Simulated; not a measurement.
**As⁴⁺ in [Ar] 3d10 4s1: an all-electron calculation**

Wanted: eigenvalues, radial structure and energy terms of the arsenic ion As4+.

Method: scalar-relativistic Kohn-Sham, PBEsol, spin-polarised, spherical densities, point nucleus; open shells are filled with parallel spins first. Code: a radial shooting solver on a logarithmic mesh, Libxc functionals.

## 1. The system

```
element       : arsenic (Z = 33)
charge        : +4
electrons     : 29
configuration : [Ar] 3d10 4s1
```

Outer shells as boxes (Hund's rule):

As⁴⁺
```
[Ar] core
3d [↑↓][↑↓][↑↓][↑↓][↑↓]
4s [↑ ]
```

## 2. Self-consistent calculation

The run's settings:

```text
Z 33
configuration [Ar] 3d10 4s1
relativity scalar-relativistic
functional pbe_sol,pbe_sol
spin polarised
nucleus point
c 137.035999084
```

Launch:

```sh
$ python run_ks.py task.json out
```

All runs below come from this command, one after another.

**Question.** What will this run give?

As calculated:

| quantity | value |
| --- | --- |
| total energy | -2255.34995 hartree |
| exchange-correlation share of it | 3.58 % |
| −T/E | 1.0192 |
| highest occupied level | 4s up, -57.786 eV |
| most extended occupied level | 4s up, <r> = 1.67 bohr |
| radius at density 0.001 e/bohr³ | 2.83 bohr |
| maxima of the radial density | 3 |
| ionisation energy, NIST | 62.8 (exp.) eV |

The radial density shows 3 maxima for 4 occupied principal shells; where shells overlap, one shows as a shoulder or not at all. −T/E is 1.019: with relativity the kinetic term as defined here no longer equals −E. Minus the highest eigenvalue, 57.786 eV, is 92 % of the tabulated ionisation energy (62.8 eV). 

**Sources of the measured values.**

NIST reports: ionisation energy of As⁴⁺ 62.77 ± 0.06 eV.

Time and hardware: the run behind this needed 0.22 s of wall time on one thread of Arm Neoverse N1. The host was shared, so the time is rough.
